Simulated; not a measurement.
**C₂H₅BO: trial inputs and their diagnosis**

3 inputs were typed for C₂H₅BO. Each is run as it stands; the log then has to tell whether the result can be used.

The runs use an electronic-structure code, Gaussian basis; the settings change from run to run.

### 1 The relaxed structure

The structure was relaxed beforehand with PBE0-D4 in a triple-zeta def2 set.

SMILES `BCC=O`, 9 atoms, charge 0, spin multiplicity 1.

Atoms are counted from 1 here; the program's logs count them from 0.

Bond lengths: B1–C2 1.556 Å, B1–H5 1.194 Å, B1–H6 1.197 Å, C2–C3 1.493 Å, C2–H7 1.109 Å, C2–H8 1.091 Å, C3–O4 1.200 Å, C3–H9 1.112 Å. Angles: C2–B1–H5 120.3°, C2–B1–H6 120.2°, H5–B1–H6 119.5°, B1–C2–C3 114.3°, B1–C2–H7 99.0°, B1–C2–H8 115.6°, C3–C2–H7 107.2°, C3–C2–H8 111.7°, H7–C2–H8 107.7°, C2–C3–O4 124.5°, C2–C3–H9 114.7°, O4–C3–H9 120.8°.

Geometry (Å):

```
B    -0.1988    0.9529   -0.8667
C     0.0779   -0.4693   -0.2997
C     0.0479   -0.5521    1.1908
O    -0.6879   -1.2631    1.8170
H    -0.6082    1.0875   -1.9805
H     0.0567    1.9220   -0.2125
H     1.1361   -0.5789   -0.6133
H    -0.4895   -1.2789   -0.7609
H     0.7542    0.1336    1.7088
```

### 2 Input 1

in.yaml reads:

```yaml
crystal:
  periodic: [false, false, false]
  atoms:
    - {symbol: B, position_ang: [-0.198845, 0.952934, -0.866726]}
    - {symbol: C, position_ang: [0.077893, -0.469316, -0.299687]}
    - {symbol: C, position_ang: [0.047878, -0.552138, 1.190789]}
    - {symbol: O, position_ang: [-0.687933, -1.263077, 1.816989]}
    - {symbol: H, position_ang: [-0.608218, 1.087466, -1.980512]}
    - {symbol: H, position_ang: [0.056744, 1.921950, -0.212528]}
    - {symbol: H, position_ang: [1.136129, -0.578906, -0.613287]}
    - {symbol: H, position_ang: [-0.489494, -1.278863, -0.760881]}
    - {symbol: H, position_ang: [0.754245, 0.133650, 1.708841]}
basis:
  gaussian: {orbitals: cc-pVTZ-rifit, final_grid: {core_spheres: 8, valence_spheres: 7, degree: 23}}
total_charge: -1
magnetization: {spin_polarized: true, initial_magnetization: 1}
hamiltonian: {xc: {name: PBEsol}, dispersion: d4}
accuracy: high
```

Launch:

```sh
> dft run in.yaml --threads 2 --pin off --events-out ev --progress --plain --max-ram 4352MiB
```

The program printed:

```text
Functional definition: PBEsol
  name "PBEsol"
  cite "Perdew et al., Phys. Rev. Lett. 100, 136406 (2008) doi:10.1103/PhysRevLett.100.136406"
  cite "Perdew, Burke & Ernzerhof, Phys. Rev. Lett. 77, 3865 (1996) doi:10.1103/PhysRevLett.77.3865"
  parent pbesol
  exchange = pbesol_x
  correlation = pbesol_c
Error: with its integrals the run needs 9.48 GiB of memory, and 4.25 GiB are given
refused for memory
```

Run time: 0.55 s. Hardware: 2 threads of Arm Neoverse V2, shared host.

What is wrong: Refused before any calculation. The set cc-pVTZ-rifit is made for fitting, not for orbitals. It also asks for charge -1 and multiplicity 2, another species or state than the molecule above. The message speaks of memory, but more memory would only let a meaningless calculation run. Fix: name an orbital basis such as cc-pVTZ, and keep the fitting set for the fitting key, and set charge and spin to those of the species named.

### 3 Input 2

in.yaml reads:

```yaml
crystal:
  periodic: [false, false, false]
  atoms:
    - {symbol: B, position_ang: [-0.207908, 0.906591, -0.856712]}
    - {symbol: C, position_ang: [0.032025, -0.482981, -0.335190]}
    - {symbol: C, position_ang: [0.059729, -0.527242, 1.150294]}
    - {symbol: O, position_ang: [-0.661364, -1.282935, 1.846534]}
    - {symbol: H, position_ang: [-0.560310, 1.116546, -1.999667]}
    - {symbol: H, position_ang: [0.069375, 1.949028, -0.172701]}
    - {symbol: H, position_ang: [1.158444, -0.611013, -0.614753]}
    - {symbol: H, position_ang: [-0.473312, -1.249207, -0.761379]}
    - {symbol: H, position_ang: [0.749427, 0.080483, 1.684833]}
basis:
  gaussian: {orbitals: STO-3G, fitting: {mean_field: def2-universal-jkfit}, point_charges: [{charge: 1.00, position_ang: [5.792, 0.456, -0.245]}]}
hamiltonian: {xc: {name: HF}}
correlation: {active_space: {window: {electrons: 6, orbitals: 2}}}
output: {forces: true}
```

Same command.

The program printed:

```text
Functional definition: HF
  name "HF"
  cite "Fock, Z. Phys. 61, 126 (1930) doi:10.1007/BF01340294"
  parent pbe
  exchange = exact_x
  correlation = 0
392 factors; integrals over basis functions are off by at most 5.1e-3 eV
mean field evaluation 1: about -4780.2089 eV, gradient 3.7e1 eV
mean field evaluation 2: about -4783.0164 eV, gradient 3.0e1 eV
mean field evaluation 4: about -4785.1806 eV, gradient 9.9e-1 eV
mean field evaluation 8: about -4785.1882 eV, gradient 1.3e-6 eV
mean field -4785.18816996 eV, -175.8524217289 hartree, gradient 1.3e-6 eV, S^2 0.000000; 0 other end points of the search recorded, 0 dependent functions left out
reference -4785.18816996 eV, -175.8524217289 hartree; 15, 15 occupied and 10, 10 virtual orbitals, 392 factors
Error: 6 electrons in 2 orbitals form no window around the highest filled level of the reference
```

Wall time 0.1 s (2 threads of Arm Neoverse V2, shared host).

Diagnosis: The run stopped with an error. The active space doesn't fit the electrons. Its coordinates are also moved off the relaxed structure. 

### 4 Input 3

in.yaml reads:

```yaml
crystal:
  periodic: [false, false, false]
  atoms:
    - {symbol: B, position_ang: [-0.051177, 0.925492, -0.800571]}
    - {symbol: C, position_ang: [-0.015410, -0.542927, -0.320119]}
    - {symbol: C, position_ang: [0.187070, -0.607247, 1.235675]}
    - {symbol: O, position_ang: [-0.798591, -1.273063, 1.931683]}
    - {symbol: H, position_ang: [-0.532047, 1.214792, -2.042536]}
    - {symbol: H, position_ang: [-0.003790, 1.992294, -0.269204]}
    - {symbol: H, position_ang: [1.159233, -0.493031, -0.461710]}
    - {symbol: H, position_ang: [-0.477346, -1.237232, -0.708018]}
    - {symbol: H, position_ang: [0.823323, 0.338017, 1.741266]}
basis:
  gaussian: {orbitals: "6-31G*", point_charges: [{charge: 1.00, position_ang: [5.538, 0.013, 0.171]}]}
hamiltonian: {xc: {name: r2SCAN0}}
relax: {f_tol: 0.001, max_steps: 3}
```

The command is unchanged.

The program printed:

```text
Functional definition: r2SCAN0
  name "r2SCAN0"
  cite "Bursch, Neugebauer, Ehlert & Grimme, J. Chem. Phys. 156, 134105 (2022) doi:10.1063/5.0086040"
  cite "Furness, Kaplan, Ning, Perdew & Sun, J. Phys. Chem. Lett. 11, 8208 (2020) doi:10.1021/acs.jpclett.0c02405"
  cite "Furness, Kaplan, Ning, Perdew & Sun, J. Phys. Chem. Lett. 11, 9248 (2020) doi:10.1021/acs.jpclett.0c03077"
  parent r2scan
  parameter a = 0.25
  parameter k0 = 0.174
  parameter k1 = 0.065
  parameter a1 = 4.9479
  exchange = (1 - a)*r2scan_x(k0 = k0, k1 = k1, a1 = a1) + a*exact_x
  correlation = r2scan_c
802 factors; integrals over basis functions are off by at most 5.2e-4 eV
mean field evaluation 1: about -4865.9730 eV, gradient 4.7e1 eV
mean field evaluation 2: about -4841.9476 eV, gradient 1.2e2 eV
mean field evaluation 4: about -4870.6256 eV, gradient 6.1e0 eV
mean field evaluation 8: about -4870.7048 eV, gradient 1.5e-1 eV
mean field evaluation 16: about -4870.7048 eV, gradient 7.1e-6 eV
mean field -4870.70480366 eV, -178.9951000524 hartree, gradient 7.1e-6 eV, S^2 0.000000; 0 other end points of the search recorded, 0 dependent functions left out
the calculation of the forces begins
reference -4870.70480831 eV, -178.9951002230 hartree; 15, 15 occupied and 55, 55 virtual orbitals, 802 factors
relax step   1: F+E_penalty+E_count = -4870.70480366 eV  Δ(F+E_penalty+E_count) = +0.000e0 eV  max|allowed force component| = 8.838e0 eV/Å  Δτ_max = 0.0000 Å  (28 SCF iters, accepted)
these checks for a lower state are left out or cut short: starts, cluster_reference, orbital_swaps, neighbouring_geometries, increment
802 factors; integrals over basis functions are off by at most 4.4e-4 eV
mean field -4873.52853509 eV, -179.0988702681 hartree, gradient 6.0e-5 eV, S^2 0.000000; 0 other end points of the search recorded, 0 dependent functions left out
the calculation of the forces begins
reference -4873.52853974 eV, -179.0988704393 hartree; 15, 15 occupied and 55, 55 virtual orbitals, 802 factors
relax step   2: F+E_penalty+E_count = -4873.52853509 eV  Δ(F+E_penalty+E_count) = -2.824e0 eV  max|allowed force component| = 3.547e0 eV/Å  Δτ_max = 0.1947 Å  (30 SCF iters, accepted)
these checks for a lower state are left out or cut short: starts, cluster_reference, orbital_swaps, neighbouring_geometries, increment
802 factors; integrals over basis functions are off by at most 4.6e-4 eV
mean field -4873.96795370 eV, -179.1150186043 hartree, gradient 1.8e-5 eV, S^2 0.000000; 0 other end points of the search recorded, 0 dependent functions left out
the calculation of the forces begins
reference -4873.96795835 eV, -179.1150187754 hartree; 15, 15 occupied and 55, 55 virtual orbitals, 802 factors
relax step   3: F+E_penalty+E_count = -4873.96795370 eV  Δ(F+E_penalty+E_count) = -4.394e-1 eV  max|allowed force component| = 9.112e-1 eV/Å  Δτ_max = 0.1283 Å  (30 SCF iters, accepted)
Error: geometry relaxation did not converge after 3 steps: max|allowed force component| = 9.11e-1 eV/Å (threshold 1.0e-3). Raise `relax.max_steps` over both its present limit and 3, loosen `relax.f_tol`, or start from a geometry closer to equilibrium. Where this run's directory can be resumed (`checkpoint.write`), a resume goes on for up to `relax.max_steps` more
```

It took 5.5 s on 2 threads of Arm Neoverse V2, shared host.

**Diagnosis.** It stopped unconverged. The relaxation is allowed too few steps for its threshold. The start was also shaken off the relaxed geometry, so there is far to go. To mend it, raise relax.max_steps, and remove the point charge.

### 5 How the tries ended

```
input                 level                ended                                                        cause    time
    1  PBEsol/cc-pVTZ-rifit              refused  the set cc-pVTZ-rifit is made for fitting, not for orbitals  0.55 s
    2             HF/STO-3G  stopped by an error                   the active space doesn't fit the electrons   0.1 s
    3        r2SCAN0/6-31G*        not converged    the relaxation is allowed too few steps for its threshold   5.5 s
```

**Reading.** 1 refused, 1 stopped by an error, 1 not converged. A refusal costs next to no computing time.
